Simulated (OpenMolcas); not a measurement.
**Sm³⁺ among point charges: CASSCF levels and susceptibility**

Aim: the splitting of the states of Sm³⁺ in the field of 6 point charges, its lowest levels with spin-orbit coupling and its magnetic susceptibility.

Program: OpenMolcas 26.06. Level of theory: state-averaged CASSCF, spin-orbit coupling by RASSI with atomic mean-field integrals. These are calculated values, not measurements, unless marked.

### Step 1. Starting point

- Species: Sm³⁺ (samarium, Z = 62, 59 electrons)
- Basis: ANO-RCC-VDZP [7s6p4d2f1g], 68 functions
- Scalar Hamiltonian: DKH2, point nucleus
- Inactive shells: 1s 2s 2p 3s 3p 3d 4s 4p 4d 5s 5p
- Active space: 5 electrons in 7 orbitals (4f)
- Some configurations of this space: 4f5
- Orbitals: optimised for the highest spin of each parity, averaged over all roots

Outer shells as boxes (Hund's rule):

4f5
```
4f [↑ ][↑ ][↑ ][↑ ][↑ ][  ][  ]
```

The ion sits among 6 point charges of -0.5 e arranged as a trigonal antiprism (D3d), 2.89 Å from the ion, with a polar angle of 47.6° against the regular 54.74°.

Each step is its own input file, run in one work folder so that later steps find the files of earlier ones. Labels, J, g values, rates, χT and fits are worked out afterwards by a script from the matrices that RASSI stores. The input lists half of the charges; inversion (Group=XYZ) makes the rest.

### Step 2. Basis and integrals

The input, a.inp:

```
&GATEWAY
Coord
1

Sm 0.0 0.0 0.0
Basis=ANO-RCC-VDZP
Group=XYZ
NoMove
AngMom=0.0 0.0 0.0
AMFI
XField
3 Angstrom 0
0.000000 2.134815 1.947990 -0.500000
1.848804 -1.067408 1.947990 -0.500000
1.848804 1.067408 -1.947990 -0.500000
&SEWARD
```

Started as:

```sh
$ OMP_NUM_THREADS=1 MOLCAS_MEM=2252 MOLCAS_PROJECT=a pymolcas a.inp > a.log
```

The program printed:

```text
Basis set label: SM.ANO-RCC...7S6P4D2F1G.

      Electronic valence basis set:
      ------------------
      Associated Effective Charge  62.000000 au
      Associated Actual Charge     62.000000 au
      Nuclear Model: Point charge

      Shell  nPrim  nBasis  Cartesian Spherical Contaminant
         s      25       7        X
         p      22       6        X
         d      15       4                 X
         f      11       2                 X
         g       4       1                 X
                  Relativistic Douglas-Kroll-Hess integrals:
                    - DKH order of Hamiltonian: 2
                    - DKH order of Properties : 0
                  Atomic mean-field integrals
```

### Step 3. CASSCF: sextets of odd parity, 21 roots

The input, a.inp:

```
&RASSCF
FileOrb=start.orb
Symmetry=2
Spin=6
nActEl=5 0 0
Inactive=15 12
Ras2=0 7
CIRoot=21 21 1
SDav=21
CIMx=300
Iter=120 100
PrWF=0.3
OrbListing=Nothing
MaxOrb=0
>>> COPY $Project.JobIph JOB001
```

start.orb holds the contracted functions of the basis, ordered by shell, or the orbitals of the step before.

The program printed (excerpt; [...] marks lines left out):

```text
[...]
      Number of active orbitals                  7
[...]
      Spin quantum number                      2.5
[...]
      Active orbitals                            0   7
[...]
      Number of CSFs                            21
      Number of root(s) required                21
[...]
      Convergence after 10 iterations
[...]
      Natural orbitals and occupation numbers for root  1
      sym 2:   1.000000   0.959576   0.671124   0.959576   0.369301   0.369301   0.671124
      Natural orbitals and occupation numbers for root  2
      sym 2:   0.982460   0.982460   0.409471   0.608069   0.409471   0.608069   1.000000
      Natural orbitals and occupation numbers for root  3
      sym 2:   1.000000   0.401321   0.977800   0.620879   0.620879   0.401321   0.977800
::    RASSCF root number  1 Total energy: -10418.75055839
::    RASSCF root number  2 Total energy: -10418.75048728
::    RASSCF root number  3 Total energy: -10418.75048728
[...]
::    RASSCF root number 18 Total energy: -10418.71916373
::    RASSCF root number 19 Total energy: -10418.60728438
::    RASSCF root number 20 Total energy: -10418.60728437
::    RASSCF root number 21 Total energy: -10418.60617500
```

### Step 4. CASSCF: quartets of odd parity, 162 roots

The input, a.inp:

```
&RASSCF
FileOrb=start.orb
Symmetry=2
Spin=4
nActEl=5 0 0
Inactive=15 12
Ras2=0 7
CIRoot=162 162 1
SDav=224
CIMx=300
Iter=120 100
PrWF=0.3
OrbListing=Nothing
MaxOrb=0
CIOnly
>>> COPY $Project.JobIph JOB002
```

Started as:

```sh
$ OMP_NUM_THREADS=1 MOLCAS_MEM=2252 MOLCAS_PROJECT=a pymolcas a.inp > a.log
```

The program printed (excerpt; [...] marks lines left out):

```text
[...]
      Number of active orbitals                  7
[...]
      Spin quantum number                      1.5
[...]
      Active orbitals                            0   7
[...]
      Number of CSFs                           224
      Number of root(s) required               162
[...]
      Natural orbitals and occupation numbers for root  1
      sym 2:   0.900619   0.678921   0.678921   0.730447   0.570116   0.570116   0.870861
      Natural orbitals and occupation numbers for root  2
      sym 2:   0.916402   0.904541   0.626523   0.760345   0.596185   0.572166   0.623838
      Natural orbitals and occupation numbers for root  3
      sym 2:   0.914601   0.646263   0.610418   0.751179   0.593956   0.574007   0.909576
::    RASSCF root number  1 Total energy: -10418.64821749
::    RASSCF root number  2 Total energy: -10418.64818679
::    RASSCF root number  3 Total energy: -10418.64818679
[...]
::    RASSCF root number 27 Total energy: -10418.64628652
::    RASSCF root number 28 Total energy: -10418.64628484
::    RASSCF root number 29 Total energy: -10418.64619565
::    RASSCF root number 30 Total energy: -10418.64619565
```

CIOnly: the orbitals of an earlier block are kept, and only the CI is solved.

### Step 5. CASSCF: doublets of odd parity, 162 roots

The input, a.inp:

```
&RASSCF
FileOrb=start.orb
Symmetry=2
Spin=2
nActEl=5 0 0
Inactive=15 12
Ras2=0 7
CIRoot=162 162 1
SDav=490
CIMx=300
Iter=120 100
PrWF=0.3
OrbListing=Nothing
MaxOrb=0
CIOnly
>>> COPY $Project.JobIph JOB003
```

The program printed (excerpt; [...] marks lines left out):

```text
[...]
      Number of active orbitals                  7
[...]
      Spin quantum number                      0.5
[...]
      Active orbitals                            0   7
[...]
      Number of CSFs                           490
      Number of root(s) required               162
[...]
      Natural orbitals and occupation numbers for root  1
      sym 2:   1.036795   0.727779   0.783951   0.738023   0.480808   0.490871   0.741772
      Natural orbitals and occupation numbers for root  2
      sym 2:   1.036795   0.744687   0.783822   0.732417   0.490858   0.480820   0.730600
      Natural orbitals and occupation numbers for root  3
      sym 2:   0.959091   0.604329   0.488857   0.604330   0.800107   0.800108   0.743178
::    RASSCF root number  1 Total energy: -10418.59679529
::    RASSCF root number  2 Total energy: -10418.59679529
::    RASSCF root number  3 Total energy: -10418.59675952
[...]
::    RASSCF root number 27 Total energy: -10418.58962932
::    RASSCF root number 28 Total energy: -10418.58962932
::    RASSCF root number 29 Total energy: -10418.58962063
::    RASSCF root number 30 Total energy: -10418.58962063
```

CIOnly: the orbitals of an earlier block are kept, and only the CI is solved.

### Step 6. State interaction with spin-orbit coupling

The input, a.inp:

```
&RASSI
NrOfJobIphs=3 21 108 41
1 2 3 4 5 6 7 8 9 10 11 12 13 14 15 16 17 18 19 20 21
1 2 3 4 5 6 7 8 9 10 11 12 13 14 15 16 17 18 19 20 21 22 23 24 25 26 27
28 29 30 31 32 33 34 35 36 37 38 39 40 41 42 43 44 45 46 47 48 49 50 51
52 53 54 55 56 57 58 59 60 61 62 63 64 65 66 67 68 69 70 71 72 73 74 75
76 77 78 79 80 81 82 83 84 85 86 87 88 89 90 91 92 93 94 95 96 97 98 99
100 101 102 103 104 105 106 107 108
1 2 3 4 5 6 7 8 9 10 11 12 13 14 15 16 17 18 19 20 21 22 23 24 25 26 27
28 29 30 31 32 33 34 35 36 37 38 39 40 41
IphNames
JOB001
JOB002
JOB003
EJob
SpinOrbit
DIPRint=1.0
SOCoupling=1000.0
Subsets=2
Property=9
'ANGMOM' 1 'ANGMOM' 2 'ANGMOM' 3 'MLTPL  1' 1 'MLTPL  1' 2 'MLTPL  1' 3
'AMFI' 1 'AMFI' 2 'AMFI' 3
SOProperty=3
'ANGMOM' 1 'ANGMOM' 2 'ANGMOM' 3
```

The program printed (excerpt; [...] marks lines left out):

```text
SPIN-FREE ENERGIES:
  (Shifted by EMIN (a.u.) =     -10418.7505583886)
 SF State       Relative EMIN(au)   Rel lowest level(eV)    D:o, cm**(-1)      L_eff
     1             0.0000000000        0.0000000000              0.0000         5.0
     2             0.0000711079        0.0019349432             15.6064         5.0
     3             0.0000711084        0.0019349574             15.6065         5.0
     4             0.0002674154        0.0072767448             58.6909         5.0
     5             0.0002674154        0.0072767448             58.6909         5.0
     6             0.0005358967        0.0145824920            117.6157         5.0
     7             0.0005587299        0.0152038159            122.6270         5.0
     8             0.0008571936        0.0233254252            188.1322         5.0
     9             0.0008571936        0.0233254252            188.1322         5.0
    10             0.0011321866        0.0308083675            248.4862         5.0
[...]
Eigenvalues of complex Hamiltonian:
   -----------------------------------
  (Shifted by EMIN (a.u.) =     -10418.7505583886)
 SO State       Relative EMIN(au)   Rel lowest level(eV)    D:o, cm**(-1)     J-value
     1            -0.0205472906        0.0000000000              0.0000         2.5
     2            -0.0205472906        0.0000000000              0.0000         2.5
     3            -0.0202623322        0.0077541141             62.5411         2.1
     4            -0.0202623322        0.0077541141             62.5411         2.1
     5            -0.0197947191        0.0204785127            165.1703         1.2
     6            -0.0197947191        0.0204785127            165.1703         1.2
     7            -0.0154947168        0.1374875370           1108.9118         3.5
     8            -0.0154947168        0.1374875370           1108.9118         3.5
     9            -0.0153996074        0.1400755949           1129.7859         3.2
    10            -0.0153996074        0.1400755949           1129.7859         3.2
    11            -0.0152136148        0.1451367132           1170.6065         2.6
[...]
```

These steps: 78 s of run time, 1 thread of Arm Neoverse V1, shared host.

Spin-free states, with their symmetry labels:

| state | degeneracy | E (cm-1) | free-ion L (%) |
| --- | --- | --- | --- |
| 6A2 | 1 | 0 | H (100) |
| 6E | 2 | 16 | H (100) |
| 6E | 2 | 59 | H (100) |
| 6A1 | 1 | 118 | H (100) |
| 6A2 | 1 | 123 | H (100) |
| 6E | 2 | 188 | H (100) |
| 6E | 2 | 248 | H (100) |
| sextet | 2 | 6784 | F (100) |
| 6E | 2 | 6852 | F (100) |
| 6E | 2 | 6883 | F (100) |
| 6A2 | 1 | 6890 | F (100) |
| 4A1 | 1 | 22461 | I (100) |
| 4E | 2 | 22468 | I (100) |
| 4E | 2 | 22487 | I (100) |
| 4A2 | 1 | 22515 | I (100) |
| 4A1 | 1 | 22519 | I (100) |
| 4E | 2 | 22551 | I (100) |
| 4E | 2 | 22580 | I (100) |
| quartet | 2 | 22593 | I (99) |
| quartet | 2 | 22762 | M (99) |
| 4A2 | 1 | 22774 | F (98) |
| 4E | 2 | 22786 | F (99) |
| 4A1 | 1 | 22788 | F (98) |
| quartet | 3 | 22795 | F (99) |

With spin-orbit coupling:

```json
{"E (cm-1)": "0.0", "Degeneracy": "2", "Label": "E1/2", "2S+1": "6", "J": "2.50", "abs mJ (%)": "1/2 (100)", "g": "0.41 0.81 0.81"}
{"E (cm-1)": "62.5", "Degeneracy": "2", "Label": "E3/2", "2S+1": "6", "J": "2.50", "abs mJ (%)": "3/2 (100)", "g": "0.00 0.00 1.16"}
{"E (cm-1)": "165.2", "Degeneracy": "2", "Label": "E1/2", "2S+1": "6", "J": "2.50", "abs mJ (%)": "5/2 (100)", "g": "0.01 0.01 1.70"}
{"E (cm-1)": "1109", "Degeneracy": "2", "Label": "E1/2", "2S+1": "6", "J": "3.50", "abs mJ (%)": "1/2 (100)", "g": "0.79 3.20 3.20"}
{"E (cm-1)": "1130", "Degeneracy": "2", "Label": "E3/2", "2S+1": "6", "J": "3.50", "abs mJ (%)": "3/2 (100)", "g": "0.00 0.00 2.43"}
{"E (cm-1)": "1171", "Degeneracy": "2", "Label": "E1/2", "2S+1": "6", "J": "3.50", "abs mJ (%)": "5/2 (100)", "g": "0.02 0.02 4.16"}
{"E (cm-1)": "1237", "Degeneracy": "2", "Label": "E1/2", "2S+1": "6", "J": "3.50", "abs mJ (%)": "7/2 (100)", "g": "0.02 0.02 5.98"}
{"E (cm-1)": "2407", "Degeneracy": "2", "Label": "E1/2", "2S+1": "6", "J": "4.50", "abs mJ (%)": "1/2 (99)", "g": "1.03 5.27 5.27"}
{"E (cm-1)": "2419", "Degeneracy": "2", "Label": "E3/2", "2S+1": "6", "J": "4.50", "abs mJ (%)": "3/2 (100)", "g": "0.00 0.00 3.15"}
{"E (cm-1)": "2444", "Degeneracy": "2", "Label": "E1/2", "2S+1": "6", "J": "4.50", "abs mJ (%)": "5/2 (100)", "g": "0.04 0.04 5.29"}
{"E (cm-1)": "2482", "Degeneracy": "2", "Label": "E1/2", "2S+1": "6", "J": "4.50", "abs mJ (%)": "7/2 (100)", "g": "0.04 0.04 7.51"}
{"E (cm-1)": "2538", "Degeneracy": "2", "Label": "E3/2", "2S+1": "6", "J": "4.50", "abs mJ (%)": "9/2 (100)", "g": "0.00 0.00 9.77"}
{"E (cm-1)": "3846", "Degeneracy": "2", "Label": "E1/2", "2S+1": "6", "J": "5.50", "abs mJ (%)": "1/2 (100)", "g": "1.18 7.16 7.16"}
{"E (cm-1)": "3857", "Degeneracy": "2", "Label": "E3/2", "2S+1": "6", "J": "5.50", "abs mJ (%)": "3/2 (100)", "g": "0.00 0.00 3.55"}
{"E (cm-1)": "3877", "Degeneracy": "2", "Label": "E1/2", "2S+1": "6", "J": "5.50", "abs mJ (%)": "5/2 (100)", "g": "0.08 0.08 5.94"}
{"E (cm-1)": "3907", "Degeneracy": "2", "Label": "E1/2", "2S+1": "6", "J": "5.50", "abs mJ (%)": "7/2 (100)", "g": "0.08 0.08 8.37"}
{"E (cm-1)": "3948", "Degeneracy": "2", "Label": "E3/2", "2S+1": "6", "J": "5.50", "abs mJ (%)": "9/2 (100)", "g": "0.00 0.00 10.83"}
{"E (cm-1)": "3998", "Degeneracy": "2", "Label": "E1/2", "2S+1": "6", "J": "5.50", "abs mJ (%)": "11/2 (100)", "g": "0.00 0.00 13.30"}
{"E (cm-1)": "5377", "Degeneracy": "2", "Label": "E1/2", "2S+1": "6", "J": "6.50", "abs mJ (%)": "1/2 (99)", "g": "1.26 8.92 8.92"}
{"E (cm-1)": "5388", "Degeneracy": "2", "Label": "E3/2", "2S+1": "6", "J": "6.50", "abs mJ (%)": "3/2 (100)", "g": "0.00 0.00 3.80"}
{"E (cm-1)": "5408", "Degeneracy": "2", "Label": "E1/2", "2S+1": "6", "J": "6.50", "abs mJ (%)": "5/2 (100)", "g": "0.06 0.06 6.31"}
{"E (cm-1)": "5437", "Degeneracy": "2", "Label": "E1/2", "2S+1": "6", "J": "6.50", "abs mJ (%)": "7/2 (100)", "g": "0.06 0.06 8.87"}
{"E (cm-1)": "5474", "Degeneracy": "2", "Label": "E3/2", "2S+1": "6", "J": "6.50", "abs mJ (%)": "9/2 (100)", "g": "0.00 0.00 11.45"}
{"E (cm-1)": "5516", "Degeneracy": "2", "Label": "E1/2", "2S+1": "6", "J": "6.50", "abs mJ (%)": "11/2 (100)", "g": "0.00 0.00 14.05"}
```

The table of states holds 24 of 100 computed; the rest, higher up, is left out. Principal g values are given for doublets only; a zero marks a field direction without first-order Zeeman splitting.

Powder χT (cm³ K/mol): 0.05 at 2 K, 0.05 at 5 K, 0.06 at 10 K, 0.08 at 20 K, 0.11 at 50 K, 0.15 at 100 K, 0.19 at 150 K, 0.23 at 200 K, 0.26 at 250 K, 0.30 at 300 K.

Orbitals of the lowest block (energies include the constant potential of the surroundings):

| shell | space | energy (hartree) | mean occupation | ⟨r²⟩ (bohr²) |
| --- | --- | --- | --- | --- |
| 1s | inactive | -1728.1929 | 2.000 | 0.000671 |
| 2s | inactive | -287.3272 | 2.000 | 0.0110 |
| 2p | inactive | -256.6669 | 6.000 | 0.00886 |
| 3s | inactive | -65.2737 | 2.000 | 0.0737 |
| 3p | inactive | -55.4247 | 6.000 | 0.0737 |
| 3d | inactive | -41.8413 | 10.000 | 0.0625 |
| 4s | inactive | -14.2816 | 2.000 | 0.378 |
| 4p | inactive | -10.9276 | 6.000 | 0.425 |
| 4d | inactive | -6.0447 | 10.000 | 0.520 |
| 4f | RAS2 |  | 5.000 | 0.947 |
| 5s | inactive | -2.4517 | 2.000 | 2.22 |
| 5p | inactive | -1.5139 | 6.000 | 2.90 |

### Step 7. Summary of results

```
                                            quantity                              value
                                              method                             CASSCF
                              spin-free ground state    6A2, 1-fold in its orbital part
first state of the same spin within the active space                    6E at 15.6 cm⁻¹
                                        lowest level  2-fold E1/2, g = 0.41, 0.81, 0.81
                                          next level                          62.5 cm⁻¹
                                         χT at 300 K                     0.30 cm³ K/mol
                           effective moment at 300 K                            1.56 μB
```

In words: The spin-free ground state (6A2) comes to 100 % from free-ion H terms and keeps the highest spin of the shell. The quartets, doublets rest on orbitals optimised for another spin in at least one step, which raises them against the optimised states. Not all states of the active space went into the spin-orbit step. High states of lower spin are left out of the spin-orbit mixing, and CASSCF puts spin-flip levels too high. Point charges carry no covalency, so the field is a model and not that of real ligands.
